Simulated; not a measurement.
# CrTe2: a relaxation

The task: find the equilibrium cell of CrTe2, and whether it has a gap.

Program: an electronic-structure code. Level of theory: DFT PBE+D3(BJ), scalar-relativistic, plane waves, PAW. These are calculated values, not measurements.

2 further runs of the same task are left out: 2 for a known fault of the program.

**Measured values to compare with.**

1T-CrTe₂ is built of layers of edge-sharing CrTe₆ octahedra, covalently bonded within each layer and held to one another mainly by van der Waals forces. In epitaxial films grown by molecular-beam epitaxy on sapphire (0001), electron microscopy (HAADF-STEM), with the sapphire lattice as reference, gives a = 3.93 ± 0.06 Å and c = 6.02 ± 0.05 Å [2]. This a is larger than the 3.8 Å or so usual for the bulk, so it describes the supported film and not the free crystal. X-ray analysis of the films points to little or no intercalated chromium [2].

The layers are ferromagnetic, but the easy direction differs between samples. Millimetre-sized grains, made by removing potassium from KCrTe₂, have a Curie temperature of 320 K and an in-plane easy axis at all temperatures studied, by SQUID magnetometry [1]. A film 12 unit cells thick on sapphire has an out-of-plane easy axis, read from the hysteresis of its anomalous Hall effect at low temperature [2]. Thickness and strain may both contribute to the difference.

Photoemission from an uncapped, slightly oxidised film of 18 unit cells places Te 3d₅/₂ at 572.0 eV, Te 3d₃/₂ at 582.4 eV, Cr 2p₃/₂ at 573.5 eV and Cr 2p₁/₂ at 582.7 eV, with C 1s set to 284.8 eV [2]. The Te and Cr lines overlap, which makes the chromium positions dependent on the fit.

Sources

[1] "Stability of the In-Plane Room Temperature van der Waals Ferromagnet Chromium Ditelluride and Its Conversion to Chromium-Interleaved CrTe$_2$ Compounds" (2023, arXiv:2301.09127)
[2] "ZrTe2/CrTe2: an epitaxial van der Waals platform for spintronics" (2022, doi:10.1038/s41467-022-30738-1)

The values used for the comparison:

From “Room-temperature intrinsic ferromagnetism in epitaxial CrTe2 ultrathin films”, 2021, pmc:8093203, for a bulk crystal of CrTe2: lattice constant a 3.79 Å.

The runs below are set against these values where they give the same quantity.

### 1 Starting point

The structure is trigonal, space group P-3m1 (No. 164). The conventional cell has a = 3.863 Å, b = 3.863 Å, c = 6.200 Å, α = 90.00°, β = 90.00°, γ = 120.00°. Cr (site symmetry -3m) has 6 Te at 2.71 Å as nearest neighbours. Around Te (site symmetry 3m) lie 3 Cr at 2.71 Å.

Coordinates:

```xyz
3
Lattice="3.8633 0.0000 0.0000 -1.9316 3.3457 0.0000 0.0000 0.0000 6.1996" Properties=species:S:1:pos:R:3 pbc="T T T"
Cr    0.0000    0.0000    3.0998
Te    0.0000    2.2305    1.5631
Te    1.9316    1.1152    4.6365
```

The structure comes from the Materials Project (structure only).

### 2 Quick check of gap, pressure and forces

The input, input.yaml:

```yaml
crystal:
  lattice:
    - [3.8632595901, 0.0, 0.0]
    - [-1.9316297951, 3.3456809465, 0.0]
    - [0.0, 0.0, 6.1995532122]
  atoms:
    - { symbol: Cr, position: [0.0, 0.0, 0.5], spin: 3.0 }
    - { symbol: Te, position: [0.33333333, 0.66666667, 0.25212453] }
    - { symbol: Te, position: [0.66666667, 0.33333333, 0.74787547] }
basis:
  ecutwfc: 420
kpoints:
  mp_grid: { grid: [6, 6, 4] }
hamiltonian:
  xc: pbe
  dispersion: d3bj
scf:
  occupations: { method: gaussian, width: 0.1 }
  lower_state_search: "off"
output:
  forces: true
  stress: true
  eigenvalues: true
  populations: true
magnetization:
  spin_polarized: true
```

Command:

```console
> dft run input.yaml --threads 8 --pin off --max-ram 22528MiB --backend cpu --events-out ev --progress --plain --runs-dir out
```

Output, shortened:

```text
[...]
SCF converged after 13 iterations
an eigenvalue changed by more than its tolerance at an iteration that met the thresholds in force, so the SCF went on 1 time: the last check found none over its tolerance
Magnetization: 2.4570 μB (24.2285 up, 21.7715 down)
Absolute magnetization: 3.4670 μB (∫|ρ↑−ρ↓|, with the PAW one-centre terms)
Spin contamination: 0.2752 ħ² per cell (⟨S²⟩ above its minimum at these occupations)
Per-site moments (μB) at R_I (Å): [(2.720171973777157, 1.1172906906691162), (-0.1525471459363507, 1.1172906906691162), (-0.15254714593635074, 1.1172906906691162)]
Free energy (F): -17339.693751 eV
[...]
E sigma→0 (E₀):  -17339.687329 eV
Entropy (-TS):   -0.012844 eV (-4.281 meV/atom)
Fermi energy:    9.677107 eV
[...]
--- Forces (eV/Å), atoms counted from 1 ---
  atom   1  Cr     0.00000000     0.00000000     0.00000000
  atom   2  Te    -0.00000000     0.00000000    -0.02045167
  atom   3  Te     0.00000000     0.00000000     0.02045167
[...]
--- Stress (GPa, compression-positive) ---
       -3.702576       0.000000       0.000000
        0.000000      -3.702576      -0.000000
        0.000000      -0.000000      -3.162681
  P = ⅓ Tr σ = -3.5226 GPa (-35.226 kbar)
--- Band table (eV; the first three rows and the last of 48) ---
[...]
--- Löwdin populations: 3 sites ---
  site symbol       q [e]    m [muB]
     0     Cr     13.6305     3.0123
     1     Te     16.0947    -0.2884
     2     Te     16.0947    -0.2884
  spilling = 0.003912 (of n_electrons = 46.000000)
```

Run time: 0.68 s. Hardware: 8 threads of AMD EPYC 9R45 (Zen 5), shared host; peak memory 0.55 GiB.

Site by site:

| atom | moment in the atom's sphere (μB) | Löwdin electrons |
| --- | --- | --- |
| Cr1 | 2.72 | 13.63 |
| Te2 | -0.15 | 16.09 |
| Te3 | -0.15 | 16.09 |

The Löwdin counts miss 0.18 of the 46 electrons, which the atomic orbitals do not span, so they are no charges.

Read-out: pressure -3.5 GPa, largest force 0.02 eV/Å, gap on this mesh none (metal). By this gap the next run takes a mesh of 12×12×8.

### 3 Full relaxation

The input, input.yaml:

```yaml
crystal:
  lattice:
    - [3.8632595901, 0.0, 0.0]
    - [-1.9316297951, 3.3456809465, 0.0]
    - [0.0, 0.0, 6.1995532122]
  atoms:
    - { symbol: Cr, position: [0.0, 0.0, 0.5], spin: 2.99 }
    - { symbol: Te, position: [0.33333333, 0.66666667, 0.25212453], spin: -0.17 }
    - { symbol: Te, position: [0.66666667, 0.33333333, 0.74787547], spin: -0.17 }
basis:
  ecutwfc: 420
kpoints:
  mp_grid: { grid: [12, 12, 8] }
hamiltonian:
  xc: pbe
  dispersion: d3bj
scf:
  occupations: { method: gaussian, width: 0.1 }
output:
  forces: true
  stress: true
  eigenvalues: true
  populations: true
magnetization:
  spin_polarized: true
relax:
  adjacent_minimum: "off"
  f_tol: 0.005
  max_steps: 80
  cell: { stress_tol: 0.05 }
```

Command:

```console
> dft run input.yaml --threads 8 --pin off --max-ram 22528MiB --backend cpu --events-out ev --progress --plain --runs-dir out
```

Output:

```text
Warning: RAYON_NUM_THREADS=8 ignored (pool sized by the plan → 8); use --threads N
Engine: dft, x86_64-unknown-linux-gnu
Pseudopotentials: kind: paw
Pseudopotential: Cr, paw, valence charge 14, recommended cutoff 420 eV (normal), Cr.paw
Pseudopotential: Te, paw, valence charge 16, recommended cutoff 420 eV (normal), Te.paw
Functional definition: PBE
  parameter kappa = 0.804
  parameter beta = 0.06672455060314922
  exchange = pbe_x(kappa = kappa, mu = beta*pi^2/3)
  correlation = pbe_c(beta = beta)
Crystal: 3 atoms, lattice volume = 80.131 Å³
Basis set: ecut = 420 eV, 1557 PW (Γ), exchange–correlation on 54×54×90 points (8 copies of the dense FFT grid, shifted against one another)
Bands: 30, of which v1, the nominal top of the filled ones, is band 23 counted from 1 (22 counted from 0)
Symmetry: 12 space group operations
Space group: P-3m1 (ITA 164), of the structure as read, at distance tolerance 4.3e-5 Å
Magnetic group: BNS 164.85 (UNI 1315), of the structure as read, at distance tolerance 4.3e-5 Å
k-points: 131 of 1152
Non-local potential: Cr, projectors of the file, l = 0: 3, l = 1: 2, l = 2: 3, l = 3: 1
Non-local potential: Te, projectors of the file, l = 0: 2, l = 1: 2, l = 2: 2, l = 3: 2
PAW form: soft (Blöchl's): semilocal exchange-correlation on the pseudo side does not see the compensation charge
PAW one-centre angular grid: Cr, 590 points (default); XC on 64 Gauss nodes
PAW one-centre angular grid: Te, 590 points (default); XC on 64 Gauss nodes
Initial density: superposition of atomic densities (chi_scale 0.1, normalization cell)
Starting moments: Σ|m| = 3.33 μB on 3 of 3 sites
Initial wavefunctions: pseudopotential atomic-orbital guess
Functional: x = pbe(κ = 0.804, μ = 0.2195149727645171), c = pbe(β = 0.06672455060314922)
SCF iter   1: F=—  HF=-17340.088382 eV  |F-HF|=—  |Δ(HF+E_count)|=         —  Δρ=3.68e-2 (↑3.68e-2 ↓2.85e-2)  dr2=3.29e0  dr2_m=8.04e-2  M=2.360 μB ∫|m|=3.077 μB  β_m=0.30  ethr=3.10e-3  ⟨swp⟩=6.2  Hψ=33185  notcnv=0
Mixer restart at iter 1: flushing history
preconditioner: auto → Kerker (q_TF=auto, 2.487 Å⁻¹)  [metal: Δε(μ)=0.016 eV  Ē_g=8.020 eV  σ=0.100 eV  W_gap=0.09  n_scr=22 (ndim 8)  ℏωp=17.6 eV  f_vac=0.011  D(μ)=1.82/eV (n_scr^D=10)]
spin=Collinear: Kerker preconditioning applied to the charge; magnetization (m = ρ↑ − ρ↓) channel mixes plain (no charge-response kernel on spin).
SCF iter   2: F=—  HF=-17339.791596 eV  |F-HF|=—  |Δ(HF+E_count)|=   2.97e-1  Δρ=1.85e-2 (↑1.51e-2 ↓1.85e-2)  dr2=8.40e-1  dr2_m=5.03e-2  M=2.416 μB ∫|m|=3.166 μB  β_m=0.42  ethr=3.10e-3  ⟨swp⟩=2.6  Hψ=16045  notcnv=0  defer=549
SCF iter   3: F=—  HF=-17339.701015 eV  |F-HF|=—  |Δ(HF+E_count)|=   9.06e-2  Δρ=8.93e-3 (↑8.84e-3 ↓8.93e-3)  dr2=1.38e-1  dr2_m=3.39e-2  M=2.452 μB ∫|m|=3.267 μB  β_m=0.71  ethr=1.83e-3  ⟨swp⟩=2.0  Hψ=10719  notcnv=0  defer=548
SCF iter   4: F=—  HF=-17339.703658 eV  |F-HF|=—  |Δ(HF+E_count)|=         —  Δρ=6.70e-3 (↑6.70e-3 ↓1.57e-3)  dr2=5.44e-2  dr2_m=1.13e-2  M=2.503 μB ∫|m|=3.460 μB  β_m=0.71  ethr=3.00e-4  ⟨swp⟩=2.0  Hψ=13418  notcnv=0  defer=549
Mixer restart at iter 4: flushing history
SCF iter   5: F=—  HF=-17339.699398 eV  |F-HF|=—  |Δ(HF+E_count)|=   4.26e-3  Δρ=1.49e-3 (↑1.49e-3 ↓1.03e-3)  dr2=1.14e-2  dr2_m=9.30e-5  M=2.482 μB ∫|m|=3.440 μB  β_m=0.68  ethr=1.18e-4  ⟨swp⟩=2.0  Hψ=11656  notcnv=0  defer=552
SCF iter   6: F=—  HF=-17339.698067 eV  |F-HF|=—  |Δ(HF+E_count)|=   1.33e-3  Δρ=1.30e-3 (↑1.30e-3 ↓5.29e-4)  dr2=7.44e-3  dr2_m=3.56e-4  M=2.489 μB ∫|m|=3.460 μB  β_m=0.73  ethr=2.48e-5  ⟨swp⟩=2.0  Hψ=15129  notcnv=0  defer=549
SCF iter   7: F=—  HF=-17339.697046 eV  |F-HF|=—  |Δ(HF+E_count)|=   1.02e-3  Δρ=1.12e-3 (↑1.12e-3 ↓3.48e-4)  dr2=1.95e-3  dr2_m=1.53e-4  M=2.479 μB ∫|m|=3.457 μB  β_m=0.86  ethr=1.62e-5  ⟨swp⟩=2.0  Hψ=8985  notcnv=0  defer=552
SCF iter   8: F=—  HF=-17339.697410 eV  |F-HF|=—  |Δ(HF+E_count)|=   3.64e-4  Δρ=1.79e-4 (↑1.79e-4 ↓1.19e-4)  dr2=1.40e-4  dr2_m=2.42e-6  M=2.481 μB ∫|m|=3.461 μB  β_m=0.93  ethr=4.24e-6  ⟨swp⟩=2.0  Hψ=11706  notcnv=0  defer=552
SCF iter   9: F=—  HF=-17339.697456 eV  |F-HF|=—  |Δ(HF+E_count)|=   4.62e-5  Δρ=1.64e-4 (↑1.64e-4 ↓7.26e-5)  dr2=8.13e-5  dr2_m=1.99e-6  M=2.481 μB ∫|m|=3.462 μB  β_m=0.97  ethr=3.05e-7  ⟨swp⟩=2.0  Hψ=9969  notcnv=0  defer=552
SCF iter  10: F=—  HF=-17339.697469 eV  |F-HF|=—  |Δ(HF+E_count)|=   1.24e-5  Δρ=2.26e-5 (↑1.48e-5 ↓2.26e-5)  dr2=1.71e-6  dr2_m=7.13e-8  M=2.481 μB ∫|m|=3.461 μB  β_m=0.98  ethr=1.77e-7  ⟨swp⟩=2.0  Hψ=9603  notcnv=0  defer=552
SCF iter  11: F=—  HF=-17339.697470 eV  |F-HF|=—  |Δ(HF+E_count)|=   1.31e-6  Δρ=6.46e-6 (↑6.46e-6 ↓6.31e-6)  dr2=2.19e-7  dr2_m=1.29e-9  M=2.481 μB ∫|m|=3.461 μB  β_m=0.99  ethr=3.71e-9  ⟨swp⟩=3.0  Hψ=13544  notcnv=0  defer=552
SCF iter  12: F=—  HF=-17339.697470 eV  |F-HF|=—  |Δ(HF+E_count)|=   1.93e-7  Δρ=3.72e-6 (↑2.52e-6 ↓3.72e-6)  dr2=2.32e-8  dr2_m=4.22e-9  M=2.481 μB ∫|m|=3.461 μB  β_m=1.00  ethr=4.76e-10  ⟨swp⟩=2.1  Hψ=11659  notcnv=0  defer=552
SCF iter  13: F=-17339.697470 eV  HF=-17339.697470 eV  |F-HF|=5.36e-8  |Δ(HF+E_count)|=   2.22e-8  Δρ=4.75e-6 (↑4.75e-6 ↓2.05e-6)  dr2=5.88e-8  dr2_m=1.63e-9  M=2.481 μB ∫|m|=3.461 μB  ethr=5.05e-11  ⟨swp⟩=8.4  Hψ=33630  notcnv=0
SCF 1 converged in 13 iterations: F = -17339.697470 eV  dr2 = 5.88e-8
relax step   1: F+E_penalty+E_count = -17339.69747021 eV  Δ(F+E_penalty+E_count) = +0.000e0 eV  max|allowed force component| = 4.696e-3 eV/Å  Δτ_max = 0.0000 Å  P = -3.559 GPa  Ω = 80.131 Å³  (13 SCF iters, dr2 threshold 1.00e-7 eV, accepted)
[... from here on, the SCF cycles and remarks between the steps are left out ...]
relax step   2: F+E_penalty+E_count = -17339.76285835 eV  Δ(F+E_penalty+E_count) = -6.539e-2 eV  max|allowed force component| = 4.210e-1 eV/Å  Δτ_max = 0.1544 Å  P = +1.038 GPa  Ω = 69.376 Å³  energy of the carried Pulay correction = +2.290e-3 eV  (13 SCF iters, dr2 threshold 3.00e-7 eV, accepted)
relax step   3: F+E_penalty+E_count = -17339.73231136 eV  Δ(F+E_penalty+E_count) = +3.055e-2 eV  max|allowed force component| = 7.731e-1 eV/Å  Δτ_max = 0.1489 Å  P = +3.017 GPa  Ω = 72.100 Å³  energy of the carried Pulay correction = +1.675e-3 eV  (9 SCF iters, dr2 threshold 3.00e-7 eV, rejected (line search))
relax step   4: F+E_penalty+E_count = -17339.79688221 eV  Δ(F+E_penalty+E_count) = -3.402e-2 eV  max|allowed force component| = 7.711e-3 eV/Å  Δτ_max = 0.0742 Å  P = -0.304 GPa  Ω = 72.776 Å³  energy of the carried Pulay correction = +1.531e-3 eV  (14 SCF iters, accepted)
relax step   5: F+E_penalty+E_count = -17339.79759603 eV  Δ(F+E_penalty+E_count) = -7.138e-4 eV  max|allowed force component| = 5.568e-3 eV/Å  Δτ_max = 0.0057 Å  P = -0.099 GPa  Ω = 72.377 Å³  energy of the carried Pulay correction = +1.619e-3 eV  (8 SCF iters, dr2 threshold 3.00e-7 eV, accepted)
relax step   6: F+E_penalty+E_count = -17339.79789377 eV  Δ(F+E_penalty+E_count) = -2.977e-4 eV  max|allowed force component| = 4.926e-4 eV/Å  Δτ_max = 0.0021 Å  P = -0.001 GPa  Ω = 72.207 Å³  energy of the carried Pulay correction = +1.658e-3 eV  (8 SCF iters, dr2 threshold 1.65e-7 eV, accepted)
relax step   7: F+E_penalty+E_count = -17339.79631054 eV  Δ(F+E_penalty+E_count) = +1.583e-3 eV  max|allowed force component| = 7.599e-4 eV/Å  Δτ_max = 0.0000 Å  P = -0.001 GPa  Ω = 72.207 Å³  stress off target by 2.68e-2 GPa  SCF on the basis re-selected at this cell (its energy is not comparable with the rows above)  (10 SCF iters)
basis re-selected at this cell: Δ(F+E_penalty+E_count) = +1.583e-3 eV, ΔP = +0.001 GPa vs the last step (what re-selecting the basis moved, of the pressure what is left beyond the Pulay correction that the steps carried, after the strain that the cell walked since its last selection, with what the two solves' SCF thresholds leave and, on support functions, any second-order correction that the steps lacked; it is no measure of the basis error at this ecutwfc). The dense FFT grid was sized anew with the basis: this SCF ran on 27×27×40 points, the steps before it on 27×27×45, so part of this shift can come from that change (see relax.cell in the input reference). This SCF's stress stands 2.68e-2 GPa from its target on what of the cell is left free (relax.cell.stress_tol is 5.00e-2 GPa) and its largest allowed force component is 7.60e-4 eV/Å (relax.f_tol is 5.00e-3 eV/Å): within both
SCF converged after 10 iterations
Magnetization: 2.3965 μB (24.1983 up, 21.8017 down)
Absolute magnetization: 3.2550 μB (∫|ρ↑−ρ↓|, with the PAW one-centre terms)
Spin contamination: 0.2371 ħ² per cell (⟨S²⟩ above its minimum at these occupations)
Per-site moments (μB) at R_I (Å): [(2.588819501094282, 1.0992844532624393), (-0.12967871149154658, 1.0992844532624393), (-0.12967871149154708, 1.0992844532624395)]
Free energy (F): -17339.796311 eV
Harris-Foulkes:  -17339.796311 eV  (|F-HF|=3.64e-12)
Internal energy: -17339.788699 eV  (E = F + TS)
E sigma→0 (E₀):  -17339.792505 eV
Entropy (-TS):   -0.007611 eV (-2.537 meV/atom)
Fermi energy:    11.484938 eV
--- Per-component energies (eV) ---
  E_band       = -678.573335
  E_kinetic    = 705.515186
  E_local      = -4055.831941  (includes V_loc(G=0)·N_el)
  E_nonlocal   = -537.359507
  E_hartree    = 2300.047946
  E_xc         = -388.230399
  E_vxc        = -386.437170  (∫ρ·V_xc dr)
  E_paw        = -10523.334879  (= ΣΔE_a)
  E_vpaw       = -1004.555870  (= ΣTr[D̂ρ^β])
  E_aug_tail   = 0.000020  (compensation charges beyond the density's cutoff)
  E_ewald      = -4838.956128
  E_disp       = -1.638997  (pairwise vdW)
  E_smearing   = -0.007611  (= −TS)
  E_closure    = 0.000000  (closes the sum)
  Σ components = -17339.796311   (vs F -17339.796311, Δ=0.00e0)
--- Forces (eV/Å), atoms counted from 1 ---
  atom   1  Cr    -0.00000000     0.00000000     0.00000000
  atom   2  Te    -0.00000000    -0.00000000    -0.00075994
  atom   3  Te     0.00000000     0.00000000     0.00075994
  max |Σ_I F_I| component: 2.31e-18 eV/Å
--- Stress (GPa, compression-positive) ---
       -0.014352       0.000000       0.000000
       -0.000000      -0.014352      -0.000000
        0.000000      -0.000000       0.026843
  P = ⅓ Tr σ = -0.0006 GPa (-0.006 kbar)
--- Band table (eV; the first three rows and the last of 262) ---
  k-point 0 ↑: bands = ["-60.9314", "-32.3078", "-32.3078", "-32.3065", "-25.1253", "-25.1253", "-25.1173", "-25.1173", "-25.1083", "-25.1083", "-25.1033", "-25.1015", "-25.1015", "-25.1007", "-1.3854", "0.8575", "5.7866", "8.9612", "8.9612", "10.2680", "10.2680", "10.4099", "12.7195", "12.7195", "13.2165", "13.9639", "13.9639", "16.4072", "18.1889", "18.9822"]
[... 3 lines left out ...]
--- Relaxed structure (6 steps of the walk, 5 accepted, 1 SCFs on fresh bases) ---
  F+E_penalty+E_count = -17339.79631054 eV   max|allowed force component| = 7.599e-4 eV/Å   (the final SCF, on the basis selected at the relaxed cell)
  cell:  # Å, volume = 72.2067 Å³
    - [3.748402294579657, 2.8009241185110274e-11, -2.7900710235519137e-33]
    - [-1.8742011473140854, 3.246211610695859, 1.9928761018385335e-33]
    - [-4.477357364369536e-33, 1.1077997602563798e-33, 5.934095351632099]
  atoms:
    - { symbol: Cr, position: [1.6198266917154124e-35, 7.255545999701245e-35, 0.5] }
    - { symbol: Te, position: [0.3333333333333333, 0.6666666666666666, 0.2379370668438818] }
    - { symbol: Te, position: [0.6666666666666666, 0.33333333333333326, 0.7620629331561184] }
--- Löwdin populations: 3 sites ---
  site symbol       q [e]    m [muB]
     0     Cr     13.6945     2.8792
     1     Te     16.0584    -0.2485
     2     Te     16.0584    -0.2485
  spilling = 0.004102 (of n_electrons = 46.000000)
```

Wall time 15 s (8 threads of AMD EPYC 9R45 (Zen 5), shared host); peak memory 0.91 GiB.

The steps of the relaxation:

| step | E - E(step 1) (eV/cell) | largest force component (eV/Å) | pressure (GPa) | volume (Å³) |
| --- | --- | --- | --- | --- |
| 1 | 0.0000 | 0.0047 | -3.56 | 80.13 |
| 2 | -0.0654 | 0.4210 | 1.04 | 69.38 |
| 3 | -0.0348 | 0.7731 | 3.02 | 72.10 |
| 4 | -0.0994 | 0.0077 | -0.30 | 72.78 |
| 5 | -0.1001 | 0.0056 | -0.10 | 72.38 |
| 6 | -0.1004 | 0.0005 | 0.00 | 72.21 |
| 7 | -0.0988 | 0.0008 | 0.00 | 72.21 |

Step 1 is the start. Step 7 repeats the geometry before it on a plane-wave basis chosen anew for that cell, so its energy need not be comparable with the rows above. Step 3 was tried and not accepted.

|  | before | after | change |
| --- | --- | --- | --- |
| a (Å) | 3.863 | 3.748 | -3.0 % |
| b (Å) | 3.863 | 3.748 | -3.0 % |
| c (Å) | 6.200 | 5.934 | -4.3 % |
| volume (Å³/atom) | 26.71 | 24.07 | -9.9 % |
| shortest distance (Å) | 2.709 | 2.665 | -1.6 % |
| space group (0.01 Å) | P-3m1 | P-3m1 | same |

The run keeps the 12 symmetry operations of the start, so it could not have lowered the symmetry.

Per atom:

| atom | moment in the atom's sphere (μB) | Löwdin electrons |
| --- | --- | --- |
| Cr1 | 2.59 | 13.69 |
| Te2 | -0.13 | 16.06 |
| Te3 | -0.13 | 16.06 |

The Löwdin counts miss 0.19 of the 46 electrons, which the atomic orbitals do not span, so they are no charges.

(Part 1 of 2 ends here.)
